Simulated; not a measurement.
# NaAl3: single points about a listed cell, part 2 of 2

Aim: see how energy, forces, stress and gap of NaAl3 answer to further strains and shifts, swapped elements, distortions that keep the symmetry. Nothing is relaxed unless a step says so.

DFT PBEsol, scalar-relativistic, plane waves, PAW.

**9. Substitution of an element, cell strained: Al → Ga**

input.yaml

```yaml
crystal:
  lattice:
    - [-2.2558174513, 2.2558174513, 4.1640027639]
    - [2.2558174513, -2.2558174513, 4.1640027639]
    - [2.2558174513, 2.2558174513, -4.1640027639]
  atoms:
    - { symbol: Na, position: [0.0, 0.0, 0.0] }
    - { symbol: Ga, position: [0.75, 0.25, 0.5] }
    - { symbol: Ga, position: [0.25, 0.75, 0.5] }
    - { symbol: Ga, position: [0.5, 0.5, 0.0] }
basis:
  ecutwfc: 420
kpoints:
  mp_grid: { grid: [14, 14, 14] }
hamiltonian:
  xc: pbesol
scf:
  occupations: { method: gaussian, width: 0.1 }
output:
  forces: true
  stress: true
  eigenvalues: true
  populations: true
```

The run is started by

```
$ dft run input.yaml --threads 1 --pin off --max-ram 1331MiB --backend cpu --events-out ev --progress --plain --runs-dir out
```

What it wrote:

```text
Warning: RAYON_NUM_THREADS=1 ignored (pool sized by the plan → 1); use --threads N
Engine: dft, x86_64-unknown-linux-gnu
Pseudopotentials: kind: paw
Pseudopotential: Na, paw, valence charge 9, recommended cutoff 420 eV (normal), Na.paw
Pseudopotential: Ga, paw, valence charge 13, recommended cutoff 420 eV (normal), Ga.paw
Functional definition: PBEsol
  exchange = pbesol_x
  correlation = pbesol_c
Crystal: 4 atoms, lattice volume = 84.758 Å³
Basis set: ecut = 420 eV, 1677 PW (Γ), exchange–correlation on 72×72×72 points (8 copies of the dense FFT grid, shifted against one another)
Bands: 29, of which v1, the nominal top of the filled ones, is band 24 counted from 1 (23 counted from 0)
Symmetry: 16 space group operations
Space group: I4/mmm (ITA 139), of the structure as read, at distance tolerance 4.4e-5 Å
k-points: 244 of 2744
Non-local potential: Na, projectors of the file, l = 0: 3, l = 1: 2, l = 2: 1
Non-local potential: Ga, projectors of the file, l = 0: 2, l = 1: 2, l = 2: 3, l = 3: 1
PAW form: soft (Blöchl's): semilocal exchange-correlation on the pseudo side does not see the compensation charge
PAW frozen core: Na, regenerated for the run's functional, and the local potential with it (the file was generated under x = pbe(κ = 0.804, μ = 0.2195149727645171), c = pbe(β = 0.06672455060314922))
PAW frozen core: Ga, regenerated for the run's functional, and the local potential with it (the file was generated under x = pbe(κ = 0.804, μ = 0.2195149727645171), c = pbe(β = 0.06672455060314922))
PAW one-centre angular grid: Na, 110 points (default); XC on 64 Gauss nodes
PAW one-centre angular grid: Ga, 590 points (default); XC on 64 Gauss nodes
Initial density: superposition of atomic densities (neutral atoms: chi_scale 0, normalization atom), corrected by the library's trained network
Initial wavefunctions: pseudopotential atomic-orbital guess
Functional: x = pbesol(κ = 0.804, μ = 0.12345679012345678), c = pbesol(β = 0.046)
SCF iter   1: F=—  HF=-12705.312735 eV  |F-HF|=—  |Δ(HF+E_count)|=         —  Δρ=2.21e-3  dr2=4.28e-3  ethr=1.77e-3  ⟨swp⟩=5.8  Hψ=27553  notcnv=0
preconditioner: auto → Kerker (q_TF=auto, 2.482 Å⁻¹)  [metal: Δε(μ)=0.006 eV  Ē_g=16.395 eV  σ=0.100 eV  W_gap=0.04  n_scr=22 (ndim 8)  ℏωp=27.4 eV  f_vac=0.000  D(μ)=1.87/eV (n_scr^D=14)]
SCF iter   2: F=—  HF=-12705.309539 eV  |F-HF|=—  |Δ(HF+E_count)|=   3.20e-3  Δρ=1.04e-3  dr2=1.69e-3  ethr=8.92e-6  ⟨swp⟩=2.0  Hψ=12971  notcnv=0
SCF iter   3: F=—  HF=-12705.309229 eV  |F-HF|=—  |Δ(HF+E_count)|=   3.10e-4  Δρ=5.52e-4  dr2=6.64e-4  ethr=3.52e-6  ⟨swp⟩=2.0  Hψ=7666  notcnv=0
SCF iter   4: F=—  HF=-12705.309061 eV  |F-HF|=—  |Δ(HF+E_count)|=   1.68e-4  Δρ=2.43e-4  dr2=9.89e-5  ethr=1.38e-6  ⟨swp⟩=2.9  Hψ=11750  notcnv=0
SCF iter   5: F=—  HF=-12705.309025 eV  |F-HF|=—  |Δ(HF+E_count)|=   3.60e-5  Δρ=9.64e-5  dr2=1.56e-5  ethr=2.06e-7  ⟨swp⟩=2.0  Hψ=11804  notcnv=0
SCF iter   6: F=—  HF=-12705.309019 eV  |F-HF|=—  |Δ(HF+E_count)|=   5.61e-6  Δρ=5.92e-5  dr2=3.08e-6  ethr=3.24e-8  ⟨swp⟩=2.0  Hψ=11826  notcnv=0
SCF iter   7: F=—  HF=-12705.309017 eV  |F-HF|=—  |Δ(HF+E_count)|=   2.46e-6  Δρ=2.24e-5  dr2=5.96e-7  ethr=6.42e-9  ⟨swp⟩=2.0  Hψ=12483  notcnv=0
SCF iter   8: F=-12705.309017 eV  HF=-12705.309017 eV  |F-HF|=1.25e-7  |Δ(HF+E_count)|=   1.59e-7  Δρ=1.27e-5  dr2=7.52e-8  ethr=2.08e-10  ⟨swp⟩=4.4  Hψ=29537  notcnv=0
SCF 1 converged in 8 iterations: F = -12705.309017 eV  dr2 = 7.52e-8
SCF converged after 8 iterations
Free energy (F): -12705.309017 eV
Harris-Foulkes:  -12705.309017 eV  (|F-HF|=1.25e-7)
Internal energy: -12705.299667 eV  (E = F + TS)
E sigma→0 (E₀):  -12705.304342 eV
Entropy (-TS):   -0.009350 eV (-2.337 meV/atom)
Fermi energy:    7.055408 eV
--- Per-component energies (eV) ---
  E_band       = -387.656615
  E_kinetic    = 462.483614
  E_local      = -6936.261737  (includes V_loc(G=0)·N_el)
  E_nonlocal   = 1384.999683
  E_hartree    = 3088.662075
  E_xc         = -243.197190
  E_vxc        = -222.224931  (∫ρ·V_xc dr)
  E_paw        = -6090.876541  (= ΣΔE_a)
  E_vpaw       = -1253.999418  (= ΣTr[D̂ρ^β])
  E_aug_tail   = -0.000369  (compensation charges beyond the density's cutoff)
  E_ewald      = -4373.752829
  E_core_change = 2.643627  (= ΣΔE_core)
  E_smearing   = -0.009350  (= −TS)
  E_closure    = -0.000000  (closes the sum)
  Σ components = -12705.309017   (vs F -12705.309017, Δ=0.00e0)
--- Forces (eV/Å), atoms counted from 1 ---
  atom   1  Na     0.00000000     0.00000000     0.00000000
  atom   2  Ga     0.00000000     0.00000000     0.00000000
  atom   3  Ga    -0.00000000    -0.00000000     0.00000000
  atom   4  Ga     0.00000000     0.00000000    -0.00000000
  max |Σ_I F_I| component: 6.94e-18 eV/Å
--- Stress (GPa, compression-positive) ---
       -4.041814       0.000000      -0.000000
        0.000000      -4.041814      -0.000000
        0.000000       0.000000      -3.619136
  P = ⅓ Tr σ = -3.9009 GPa (-39.009 kbar)
--- Band table (eV; the first three rows and the last of 244) ---
  k-point 0: bands = ["-44.7245", "-16.8369", "-16.8209", "-16.8209", "-7.7673", "-7.7353", "-7.7159", "-7.6920", "-7.6920", "-7.6909", "-7.6909", "-7.6356", "-7.6142", "-7.5718", "-7.5635", "-7.5554", "-7.5508", "-7.5371", "-7.5371", "-2.2348", "4.8902", "5.3132", "6.2685", "7.0391", "7.0391", "8.3238", "8.4336", "8.4336", "10.1326"]
  k-point 1: bands = ["-44.7245", "-16.8369", "-16.8211", "-16.8210", "-7.7628", "-7.7321", "-7.7160", "-7.6934", "-7.6917", "-7.6895", "-7.6884", "-7.6344", "-7.6160", "-7.5715", "-7.5636", "-7.5594", "-7.5559", "-7.5389", "-7.5353", "-2.1620", "4.5334", "5.2157", "6.1448", "7.0165", "7.4558", "7.5502", "8.3857", "9.4111", "10.4824"]
  k-point 2: bands = ["-44.7245", "-16.8369", "-16.8218", "-16.8215", "-7.7521", "-7.7209", "-7.7159", "-7.6974", "-7.6909", "-7.6855", "-7.6828", "-7.6323", "-7.6224", "-7.5775", "-7.5709", "-7.5628", "-7.5576", "-7.5435", "-7.5349", "-1.9443", "3.9004", "4.9184", "5.7629", "6.6604", "7.1380", "8.3027", "8.6428", "10.3114", "10.5195"]
  k-point 243: bands = ["-44.7245", "-16.8390", "-16.8211", "-16.8211", "-7.7596", "-7.7596", "-7.7526", "-7.7501", "-7.6919", "-7.6891", "-7.6404", "-7.6404", "-7.6064", "-7.5855", "-7.5539", "-7.5509", "-7.5356", "-7.5111", "-7.5111", "-0.5875", "0.4189", "4.0477", "5.5079", "5.5079", "8.0548", "11.9292", "12.7450", "12.7450", "12.7642"]
--- Löwdin populations: 4 sites ---
  site symbol       q [e]
     0     Na      8.2337
     1     Ga     13.2396
     2     Ga     13.2396
     3     Ga     13.2285
  spilling = 0.001220 (of n_electrons = 48.000000)
```

Run time: 78 s. Hardware: 1 thread of an x86-64 CPU, shared host.

The SCF converged, but the job hit its time limit in the analysis after it, so its record is incomplete and it isn't used below.

**10. Results**

The summary covers parts 1 to 2.

```
step                                                case  energy (meV/atom)  pressure (GPa)  largest force (eV/Å)  gap on the mesh (eV)
   3          one element swapped, cell strained: Al → B                n/a           -18.4                  0.00                  0.00
   4                     a change within the space group               +0.0            -5.8                  0.00                  0.00
   5                          a change within a subgroup             +82.7*            -3.4                  0.72                  0.00
   6                a distortion that keeps the symmetry              -59.2            -1.2                  0.00                  0.00
   7                a distortion that keeps the symmetry              -51.9             2.6                  0.00                  0.00
   9  substitution of an element, cell strained: Al → Ga            timeout
```

Energies are counted from step 4, with the smearing taken to zero; a star marks another k mesh, which can shift energies by itself, so starred rows don't rank against the others. Other atoms or functionals have another zero of energy (n/a). A gap of 0.00 means none on the mesh at this level.

In words: Among the distorted cells of the listed formula and level the largest force, 0.72 eV/Å, acts on Na1 in step 5. The distorted cells of the listed formula and level show no gap on the mesh.
